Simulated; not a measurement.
# Cu: an energy map of one atom

The task, for Cu: map the energy of atom 1 (Cu) over a plane.

Method: DFT PBEsol, scalar-relativistic, plane waves, PAW.

## 1. The starting structure

The structure is hexagonal, space group P6_3/mmc (No. 194). Conventional cell: a = 2.534 Å, b = 2.534 Å, c = 4.113 Å, α = 90.00°, β = 90.00°, γ = 120.00°. Around Cu (site symmetry -6m2) lie 12 Cu at 2.52 to 2.53 Å.

Coordinates:

```cif
data_structure
_symmetry_space_group_name_H-M 'P 1'
_symmetry_Int_Tables_number 1
_cell_length_a 2.5341
_cell_length_b 2.5341
_cell_length_c 4.1126
_cell_angle_alpha 90.000
_cell_angle_beta 90.000
_cell_angle_gamma 120.000
_cell_volume 22.87
loop_
_atom_site_label
_atom_site_type_symbol
_atom_site_fract_x
_atom_site_fract_y
_atom_site_fract_z
_atom_site_occupancy
Cu1 Cu 0.33333 0.66667 0.25000 1
Cu2 Cu 0.66667 0.33333 0.75000 1
```

It goes back to an entry of the Materials Project, which need not be the stable form.

No relaxation comes first: the listed cell is the starting point.

## 2. Zero of energy

Reference values: F = -13177.5302 eV; pressure -1.59 GPa; largest force 0.000 eV/Å; gap on the mesh none (metal). It was computed beforehand with the settings of the runs below.

## 3. The scan: an energy map of one atom

Atom 1 (Cu) is moved by p along (0.000, 1.000, 0.000) and q along (0.000, 0.000, 1.000) (Å), all else fixed; its images in the other cells move with it. Points alike by symmetry are run once.

## 4. At p = -0.200, q = -0.200

The input, input.yaml:

```yaml
crystal:
  lattice:
    - [2.5340966698, 0.0, 0.0]
    - [-1.2670483349, 2.1945920917, 0.0]
    - [0.0, 0.0, 4.112571]
  atoms:
    - { symbol: Cu, position: [0.2877667789, 0.5755335578, 0.2013686207] }
    - { symbol: Cu, position: [0.6666666667, 0.3333333333, 0.75] }
basis:
  ecutwfc: 420
kpoints:
  mp_grid: { grid: [24, 24, 12] }
hamiltonian:
  xc: pbesol
scf:
  occupations: { method: gaussian, width: 0.15 }
output:
  forces: true
  stress: true
  eigenvalues: true
```

Command:

```bash
dft run input.yaml --threads 1 --pin off --max-ram 2560MiB --backend cpu --events-out ev --progress --plain --runs-dir out
```

What it wrote, shortened:

```text
Warning: RAYON_NUM_THREADS=1 ignored (pool sized by the plan → 1); use --threads N
[...]
Pseudopotentials: kind: paw
Pseudopotential: Cu, paw, valence charge 19, recommended cutoff 420 eV (normal), Cu.paw
Functional definition: PBEsol
[...]
Crystal: 2 atoms, lattice volume = 22.871 Å³
Basis set: ecut = 420 eV, 451 PW (Γ), exchange–correlation on 36×36×60 points (8 copies of the dense FFT grid, shifted against one another)
Bands: 23, of which v1, the nominal top of the filled ones, is band 19 counted from 1 (18 counted from 0)
Symmetry: 4 space group operations
Space group: C2/m (ITA 12), of the structure as read, at distance tolerance 2.8e-5 Å
k-points: 1814 of 6912
[...]
SCF iter   1: F=—  HF=-13177.346460 eV  |F-HF|=—  |Δ(HF+E_count)|=         —  Δρ=2.12e-2  dr2=5.30e-2  ethr=1.77e-3  ⟨swp⟩=4.9  Hψ=152548  notcnv=0
[...]
SCF iter   6: F=-13177.334355 eV  HF=-13177.334355 eV  |F-HF|=1.15e-8  |Δ(HF+E_count)|=   5.53e-7  Δρ=8.61e-6  dr2=6.59e-9  ethr=2.63e-10  ⟨swp⟩=6.0  Hψ=194260  notcnv=0
[...]
SCF converged after 6 iterations
Free energy (F): -13177.334355 eV
[...]
E sigma→0 (E₀):  -13177.331053 eV
Entropy (-TS):   -0.006605 eV (-3.302 meV/atom)
Fermi energy:    17.279892 eV
[...]
--- Forces (eV/Å), atoms counted from 1 ---
  atom   1  Cu     0.00000000     0.28871179     1.77816589
  atom   2  Cu     0.00000000    -0.28871179    -1.77816589
[...]
--- Stress (GPa, compression-positive) ---
        4.753448       0.000000       0.000000
        0.000000      -2.743410       2.491218
        0.000000       2.491216       8.594657
  P = ⅓ Tr σ = 3.5349 GPa (35.349 kbar)
--- Band table (eV; the first three rows and the last of 1814) ---
  k-point 0: bands = ["-95.0692", "-95.0434", "-52.6727", "-52.5626", "-52.5189", "-52.5181", "-52.5111", "-52.5075", "7.5616", "11.9202", "14.0018", "14.1171", "14.2351", "14.2552", "14.4478", "14.6947", "15.0460", "15.3737", "15.7979", "16.3260", "21.1307", "38.4428", "38.8303"]
[...]
```

Run time: 92 s. Hardware: 1 thread of Intel Xeon at 2.50GHz (Skylake/Cascade Lake), shared host; peak memory 1 GiB.

## 5. At p = -0.200, q = 0.000

input.yaml, as its differences from that of step 4:

```diff
@@ -6,3 +6,3 @@
   atoms:
-    - { symbol: Cu, position: [0.2877667789, 0.5755335578, 0.2013686207] }
+    - { symbol: Cu, position: [0.2877667789, 0.5755335578, 0.25] }
     - { symbol: Cu, position: [0.6666666667, 0.3333333333, 0.75] }
```

Command:

```bash
dft run input.yaml --threads 1 --pin off --max-ram 2560MiB --backend cpu --events-out ev --progress --plain --runs-dir out
```

What it wrote, shortened:

```text
Warning: RAYON_NUM_THREADS=1 ignored (pool sized by the plan → 1); use --threads N
[...]
Pseudopotentials: kind: paw
Pseudopotential: Cu, paw, valence charge 19, recommended cutoff 420 eV (normal), Cu.paw
Functional definition: PBEsol
[...]
Crystal: 2 atoms, lattice volume = 22.871 Å³
Basis set: ecut = 420 eV, 451 PW (Γ), exchange–correlation on 36×36×60 points (8 copies of the dense FFT grid, shifted against one another)
Bands: 23, of which v1, the nominal top of the filled ones, is band 19 counted from 1 (18 counted from 0)
Symmetry: 8 space group operations
Space group: Cmcm (ITA 63), of the structure as read, at distance tolerance 2.8e-5 Å
k-points: 1099 of 6912
[...]
SCF iter   1: F=—  HF=-13177.518878 eV  |F-HF|=—  |Δ(HF+E_count)|=         —  Δρ=2.19e-2  dr2=5.68e-2  ethr=1.77e-3  ⟨swp⟩=4.8  Hψ=92015  notcnv=0
[...]
SCF iter   6: F=-13177.506006 eV  HF=-13177.506006 eV  |F-HF|=1.64e-11  |Δ(HF+E_count)|=   1.01e-8  Δρ=4.38e-7  dr2=1.84e-11  ethr=1.00e-11  ⟨swp⟩=2.4  Hψ=83616  notcnv=0
[...]
SCF converged after 6 iterations
Free energy (F): -13177.506006 eV
[...]
E sigma→0 (E₀):  -13177.502567 eV
Entropy (-TS):   -0.006878 eV (-3.439 meV/atom)
Fermi energy:    17.267012 eV
[...]
--- Forces (eV/Å), atoms counted from 1 ---
  atom   1  Cu     0.00000000     0.21216801     0.00000000
  atom   2  Cu     0.00000000    -0.21216801     0.00000000
[...]
--- Stress (GPa, compression-positive) ---
        0.505280       0.000000       0.000000
        0.000000      -5.097548       0.000000
        0.000000       0.000000       1.213338
  P = ⅓ Tr σ = -1.1263 GPa (-11.263 kbar)
--- Band table (eV; the first three rows and the last of 1099) ---
  k-point 0: bands = ["-95.0457", "-95.0281", "-52.6312", "-52.5351", "-52.5055", "-52.5000", "-52.4987", "-52.4925", "7.5919", "12.0067", "14.0527", "14.1915", "14.3179", "14.5041", "14.5312", "14.5370", "15.0107", "15.3409", "15.7467", "16.1684", "21.2809", "38.4863", "38.8134"]
[...]
```

Run time: 55 s. Hardware: 1 thread of Intel Xeon at 2.50GHz (Skylake/Cascade Lake), shared host; peak memory 0.72 GiB.

## 6. At p = 0.000, q = -0.200

input.yaml, as its differences from that of step 5:

```diff
@@ -6,3 +6,3 @@
   atoms:
-    - { symbol: Cu, position: [0.2877667789, 0.5755335578, 0.25] }
+    - { symbol: Cu, position: [0.3333333333, 0.6666666667, 0.2013686207] }
     - { symbol: Cu, position: [0.6666666667, 0.3333333333, 0.75] }
```

Command:

```bash
dft run input.yaml --threads 1 --pin off --max-ram 2560MiB --backend cpu --events-out ev --progress --plain --runs-dir out
```

What it wrote, shortened:

```text
Warning: RAYON_NUM_THREADS=1 ignored (pool sized by the plan → 1); use --threads N
[...]
Pseudopotentials: kind: paw
Pseudopotential: Cu, paw, valence charge 19, recommended cutoff 420 eV (normal), Cu.paw
Functional definition: PBEsol
[...]
Crystal: 2 atoms, lattice volume = 22.871 Å³
Basis set: ecut = 420 eV, 451 PW (Γ), exchange–correlation on 36×36×60 points (8 copies of the dense FFT grid, shifted against one another)
Bands: 23, of which v1, the nominal top of the filled ones, is band 19 counted from 1 (18 counted from 0)
Symmetry: 12 space group operations
Space group: P-3m1 (ITA 164), of the structure as read, at distance tolerance 2.8e-5 Å
k-points: 667 of 6912
[...]
SCF iter   1: F=—  HF=-13177.379429 eV  |F-HF|=—  |Δ(HF+E_count)|=         —  Δρ=2.12e-2  dr2=5.31e-2  ethr=1.77e-3  ⟨swp⟩=4.9  Hψ=56305  notcnv=0
[...]
SCF iter   6: F=-13177.367392 eV  HF=-13177.367392 eV  |F-HF|=1.46e-8  |Δ(HF+E_count)|=   5.30e-7  Δρ=9.33e-6  dr2=7.61e-9  ethr=2.63e-10  ⟨swp⟩=6.1  Hψ=73093  notcnv=0
[...]
SCF converged after 6 iterations
Free energy (F): -13177.367392 eV
[...]
E sigma→0 (E₀):  -13177.364217 eV
Entropy (-TS):   -0.006350 eV (-3.175 meV/atom)
Fermi energy:    17.264487 eV
[...]
--- Forces (eV/Å), atoms counted from 1 ---
  atom   1  Cu     0.00000000     0.00000000     1.68654790
  atom   2  Cu     0.00000000    -0.00000000    -1.68654790
[...]
--- Stress (GPa, compression-positive) ---
        1.041148      -0.000000      -0.000000
       -0.000000       1.041148       0.000000
       -0.000000       0.000000       6.682971
  P = ⅓ Tr σ = 2.9218 GPa (29.218 kbar)
--- Band table (eV; the first three rows and the last of 667) ---
  k-point 0: bands = ["-95.0649", "-95.0407", "-52.6594", "-52.5394", "-52.5394", "-52.5113", "-52.5113", "-52.5071", "7.5599", "11.9219", "14.1619", "14.1619", "14.2095", "14.2942", "14.2942", "14.8324", "14.8324", "15.6128", "15.6128", "16.3229", "21.1235", "38.7506", "39.2140"]
[...]
```

Wall time 35 s (1 thread of Intel Xeon at 2.50GHz (Skylake/Cascade Lake), shared host); peak memory 0.56 GiB.

## 7. Point p = 0.200, q = -0.200

input.yaml, as its differences from that of step 6:

```diff
@@ -6,3 +6,3 @@
   atoms:
-    - { symbol: Cu, position: [0.3333333333, 0.6666666667, 0.2013686207] }
+    - { symbol: Cu, position: [0.3788998878, 0.7577997755, 0.2013686207] }
     - { symbol: Cu, position: [0.6666666667, 0.3333333333, 0.75] }
```

Command:

```bash
dft run input.yaml --threads 1 --pin off --max-ram 2560MiB --backend cpu --events-out ev --progress --plain --runs-dir out
```

What it wrote, shortened:

```text
Warning: RAYON_NUM_THREADS=1 ignored (pool sized by the plan → 1); use --threads N
[...]
Pseudopotentials: kind: paw
Pseudopotential: Cu, paw, valence charge 19, recommended cutoff 420 eV (normal), Cu.paw
Functional definition: PBEsol
[...]
Crystal: 2 atoms, lattice volume = 22.871 Å³
Basis set: ecut = 420 eV, 451 PW (Γ), exchange–correlation on 36×36×60 points (8 copies of the dense FFT grid, shifted against one another)
Bands: 23, of which v1, the nominal top of the filled ones, is band 19 counted from 1 (18 counted from 0)
Symmetry: 4 space group operations
Space group: C2/m (ITA 12), of the structure as read, at distance tolerance 2.8e-5 Å
k-points: 1814 of 6912
[...]
SCF iter   1: F=—  HF=-13177.331164 eV  |F-HF|=—  |Δ(HF+E_count)|=         —  Δρ=2.11e-2  dr2=5.25e-2  ethr=1.77e-3  ⟨swp⟩=4.9  Hψ=152177  notcnv=0
[...]
SCF iter   6: F=-13177.319105 eV  HF=-13177.319105 eV  |F-HF|=1.66e-8  |Δ(HF+E_count)|=   5.77e-7  Δρ=9.67e-6  dr2=8.47e-9  ethr=2.63e-10  ⟨swp⟩=5.9  Hψ=190477  notcnv=0
[...]
SCF converged after 6 iterations
Free energy (F): -13177.319105 eV
[...]
E sigma→0 (E₀):  -13177.315907 eV
Entropy (-TS):   -0.006396 eV (-3.198 meV/atom)
Fermi energy:    17.279397 eV
[...]
--- Forces (eV/Å), atoms counted from 1 ---
  atom   1  Cu     0.00000000    -0.51792941     1.82359994
  atom   2  Cu     0.00000000     0.51792941    -1.82359994
[...]
--- Stress (GPa, compression-positive) ---
       -2.296862       0.000000       0.000000
        0.000000       4.202488      -4.398443
        0.000000      -4.398442       9.531333
  P = ⅓ Tr σ = 3.8123 GPa (38.123 kbar)
--- Band table (eV; the first three rows and the last of 1814) ---
  k-point 0: bands = ["-95.0700", "-95.0433", "-52.6795", "-52.5582", "-52.5209", "-52.5190", "-52.5087", "-52.5078", "7.5626", "11.9294", "13.9983", "14.1513", "14.1991", "14.2787", "14.4168", "14.6999", "15.0410", "15.3915", "15.7582", "16.3280", "21.1336", "38.2925", "39.5601"]
[...]
```

Run time: 90 s. Hardware: 1 thread of Intel Xeon at 2.50GHz (Skylake/Cascade Lake), shared host; peak memory 1 GiB.

## 8. Point p = 0.200, q = 0.000

input.yaml, as its differences from that of step 7:

```diff
@@ -6,3 +6,3 @@
   atoms:
-    - { symbol: Cu, position: [0.3788998878, 0.7577997755, 0.2013686207] }
+    - { symbol: Cu, position: [0.3788998878, 0.7577997755, 0.25] }
     - { symbol: Cu, position: [0.6666666667, 0.3333333333, 0.75] }
```

Command:

```bash
dft run input.yaml --threads 1 --pin off --max-ram 2560MiB --backend cpu --events-out ev --progress --plain --runs-dir out
```

What it wrote, shortened:

```text
[...]
SCF converged after 6 iterations
Free energy (F): -13177.495226 eV
[...]
E sigma→0 (E₀):  -13177.492122 eV
Entropy (-TS):   -0.006209 eV (-3.105 meV/atom)
Fermi energy:    17.269503 eV
[...]
--- Forces (eV/Å), atoms counted from 1 ---
  atom   1  Cu     0.00000000    -0.37826077     0.00000000
  atom   2  Cu     0.00000000     0.37826077     0.00000000
[...]
--- Stress (GPa, compression-positive) ---
       -4.793923       0.000000       0.000000
        0.000000       0.105069       0.000000
        0.000000       0.000000       1.939006
  P = ⅓ Tr σ = -0.9166 GPa (-9.166 kbar)
--- Band table (eV; the first three rows and the last of 1099) ---
  k-point 0: bands = ["-95.0458", "-95.0276", "-52.6335", "-52.5339", "-52.5057", "-52.5000", "-52.4977", "-52.4921", "7.5927", "12.0164", "14.0782", "14.2174", "14.2955", "14.4029", "14.5639", "14.5880", "14.9937", "15.3522", "15.7105", "16.1707", "21.2839", "38.3217", "39.5511"]
[...]
```

Run time: 57 s. Hardware: 1 thread of Intel Xeon at 2.50GHz (Skylake/Cascade Lake), shared host; peak memory 0.72 GiB.

## 9. Point p = -0.200, q = -0.100

input.yaml, as its differences from that of step 8:

```diff
@@ -6,3 +6,3 @@
   atoms:
-    - { symbol: Cu, position: [0.3788998878, 0.7577997755, 0.25] }
+    - { symbol: Cu, position: [0.2877667789, 0.5755335578, 0.2256843104] }
     - { symbol: Cu, position: [0.6666666667, 0.3333333333, 0.75] }
```

Command:

```bash
dft run input.yaml --threads 1 --pin off --max-ram 2560MiB --backend cpu --events-out ev --progress --plain --runs-dir out
```

What it wrote, shortened:

```text
[...]
SCF converged after 6 iterations
Free energy (F): -13177.464251 eV
[...]
E sigma→0 (E₀):  -13177.460866 eV
Entropy (-TS):   -0.006771 eV (-3.386 meV/atom)
Fermi energy:    17.270809 eV
[...]
--- Forces (eV/Å), atoms counted from 1 ---
  atom   1  Cu     0.00000000     0.23089715     0.84285118
  atom   2  Cu     0.00000000    -0.23089715    -0.84285118
[...]
--- Stress (GPa, compression-positive) ---
        1.532730       0.000000       0.000000
        0.000000      -4.517183       1.187110
        0.000000       1.187108       3.063296
  P = ⅓ Tr σ = 0.0263 GPa (0.263 kbar)
--- Band table (eV; the first three rows and the last of 1814) ---
  k-point 0: bands = ["-95.0513", "-95.0317", "-52.6413", "-52.5416", "-52.5087", "-52.5042", "-52.5015", "-52.4961", "7.5842", "11.9854", "14.0417", "14.1733", "14.2976", "14.4154", "14.4883", "14.6237", "15.0201", "15.3491", "15.7596", "16.2077", "21.2426", "38.4754", "38.8175"]
[...]
```

Run time: 90 s. Hardware: 1 thread of Intel Xeon at 2.50GHz (Skylake/Cascade Lake), shared host; peak memory 1 GiB.

## 10. p = -0.100, q = -0.200

input.yaml, as its differences from that of step 9:

```diff
@@ -6,3 +6,3 @@
   atoms:
-    - { symbol: Cu, position: [0.2877667789, 0.5755335578, 0.2256843104] }
+    - { symbol: Cu, position: [0.3105500561, 0.6211001122, 0.2013686207] }
     - { symbol: Cu, position: [0.6666666667, 0.3333333333, 0.75] }
@@ -20 +20,5 @@
   eigenvalues: true
+  write_density: true
+  write_potential: true
+  elf: true
+  volumetric_format: npy
```

Command:

```bash
dft run input.yaml --threads 1 --pin off --max-ram 2560MiB --backend cpu --events-out ev --progress --plain --runs-dir out
```

What it wrote, shortened:

```text
[...]
SCF converged after 6 iterations
Free energy (F): -13177.358110 eV
[...]
E sigma→0 (E₀):  -13177.354883 eV
Entropy (-TS):   -0.006455 eV (-3.227 meV/atom)
Fermi energy:    17.270180 eV
[...]
--- Forces (eV/Å), atoms counted from 1 ---
  atom   1  Cu     0.00000000     0.17570399     1.71263100
  atom   2  Cu     0.00000000    -0.17570399    -1.71263100
[...]
--- Stress (GPa, compression-positive) ---
        2.898546       0.000000       0.000000
        0.000000      -0.849381       1.524831
        0.000000       1.524830       7.236078
  P = ⅓ Tr σ = 3.0951 GPa (30.951 kbar)
--- Band table (eV; the first three rows and the last of 1814) ---
  k-point 0: bands = ["-95.0661", "-95.0415", "-52.6632", "-52.5509", "-52.5283", "-52.5148", "-52.5097", "-52.5075", "7.5604", "11.9218", "14.1259", "14.1399", "14.1910", "14.2837", "14.3637", "14.7512", "14.9329", "15.5000", "15.7107", "16.3239", "21.1254", "38.6223", "39.0123"]
[...]
```

It took 2.1 min on 1 thread of Intel Xeon at 2.50GHz (Skylake/Cascade Lake), shared host; peak memory 0.97 GiB.

Axes a, b and c in the maps are those of this run's conventional cell (a, b, c = 4.389, 2.534, 4.113 Å).

Density in a lattice plane of the grid's cell (edges 4.39 and 4.11 Å, at 0.000 of the third edge), which holds Cu.

Ten even steps from '0' (0.13 e/Å³) to '9' (55.29 e/Å³):
```
000000000000000000000000
000000000000000010000000
000000000000001343100000
000000000000003797310000
000000000000003797310000
000000000000001343100000
000000000000000010000000
000000000000000000000000
000000000000000000000000
000000000000000000000000
000000000000000000000000
000000011000000000000000
000001244210000000000000
000002599510000000000000
000002588410000000000000
000000233200000000000000
000000000000000000000000
000000000000000000000000
```
Columns run along the first of these edges and rows up along the second, over one cell in 24 and 18 even steps from the bottom left corner. Atoms in the plane (fractional): Cu at (0.31, 0.20), Cu at (0.67, 0.75).

ELF in the same plane.

Values, 12 rows by 12 columns:
```
0.26 0.27 0.27 0.26 0.25 0.25 0.19 0.20 0.22 0.20 0.18 0.23
0.27 0.25 0.26 0.29 0.31 0.23 0.19 0.37 0.61 0.37 0.18 0.19
0.27 0.24 0.23 0.26 0.29 0.20 0.20 0.57 0.91 0.57 0.20 0.19
0.27 0.24 0.23 0.26 0.28 0.21 0.19 0.37 0.61 0.37 0.18 0.19
0.25 0.25 0.25 0.27 0.28 0.24 0.16 0.19 0.21 0.19 0.16 0.21
0.24 0.23 0.23 0.22 0.21 0.22 0.21 0.16 0.16 0.17 0.20 0.23
0.24 0.21 0.16 0.16 0.16 0.16 0.20 0.25 0.25 0.25 0.25 0.24
0.25 0.17 0.18 0.27 0.32 0.21 0.17 0.25 0.28 0.26 0.25 0.25
0.26 0.17 0.23 0.62 0.77 0.36 0.18 0.23 0.28 0.25 0.23 0.25
0.26 0.17 0.24 0.67 0.82 0.38 0.18 0.24 0.30 0.26 0.23 0.25
0.26 0.18 0.19 0.30 0.37 0.23 0.18 0.27 0.31 0.29 0.27 0.26
0.26 0.24 0.19 0.19 0.19 0.19 0.22 0.21 0.20 0.22 0.25 0.26
```
Columns run along the first of these edges and rows up along the second, over one cell in 12 and 12 even steps from the bottom left corner. Atoms in the plane (fractional): Cu at (0.31, 0.20), Cu at (0.67, 0.75).

Both are smooth fields of the valence electrons: close to the nuclei they are not physical.

## 11. At p = -0.100, q = 0.000

input.yaml, as its differences from that of step 10:

```diff
@@ -6,3 +6,3 @@
   atoms:
-    - { symbol: Cu, position: [0.3105500561, 0.6211001122, 0.2013686207] }
+    - { symbol: Cu, position: [0.3105500561, 0.6211001122, 0.25] }
     - { symbol: Cu, position: [0.6666666667, 0.3333333333, 0.75] }
@@ -20,5 +20 @@
   eigenvalues: true
-  write_density: true
-  write_potential: true
-  elf: true
-  volumetric_format: npy
```

Command:

```bash
dft run input.yaml --threads 1 --pin off --max-ram 2560MiB --backend cpu --events-out ev --progress --plain --runs-dir out
```

What it wrote, shortened:

```text
[...]
SCF converged after 6 iterations
Free energy (F): -13177.523471 eV
[...]
E sigma→0 (E₀):  -13177.520112 eV
Entropy (-TS):   -0.006718 eV (-3.359 meV/atom)
Fermi energy:    17.264155 eV
[...]
--- Forces (eV/Å), atoms counted from 1 ---
  atom   1  Cu     0.00000000     0.12891954     0.00000000
  atom   2  Cu     0.00000000    -0.12891954     0.00000000
[...]
--- Stress (GPa, compression-positive) ---
       -0.858634       0.000000       0.000000
        0.000000      -3.666984       0.000000
        0.000000       0.000000       0.132260
  P = ⅓ Tr σ = -1.4645 GPa (-14.645 kbar)
--- Band table (eV; the first three rows and the last of 1099) ---
  k-point 0: bands = ["-95.0426", "-95.0256", "-52.6232", "-52.5251", "-52.5074", "-52.5005", "-52.4954", "-52.4939", "7.5910", "12.0061", "14.1566", "14.2169", "14.2753", "14.4679", "14.5045", "14.6396", "14.8789", "15.4607", "15.6638", "16.1665", "21.2756", "38.6629", "38.9980"]
[...]
```

It took 47 s on 1 thread of Intel Xeon at 2.50GHz (Skylake/Cascade Lake), shared host; peak memory 0.72 GiB.

(Part 1 of 2 ends here.)
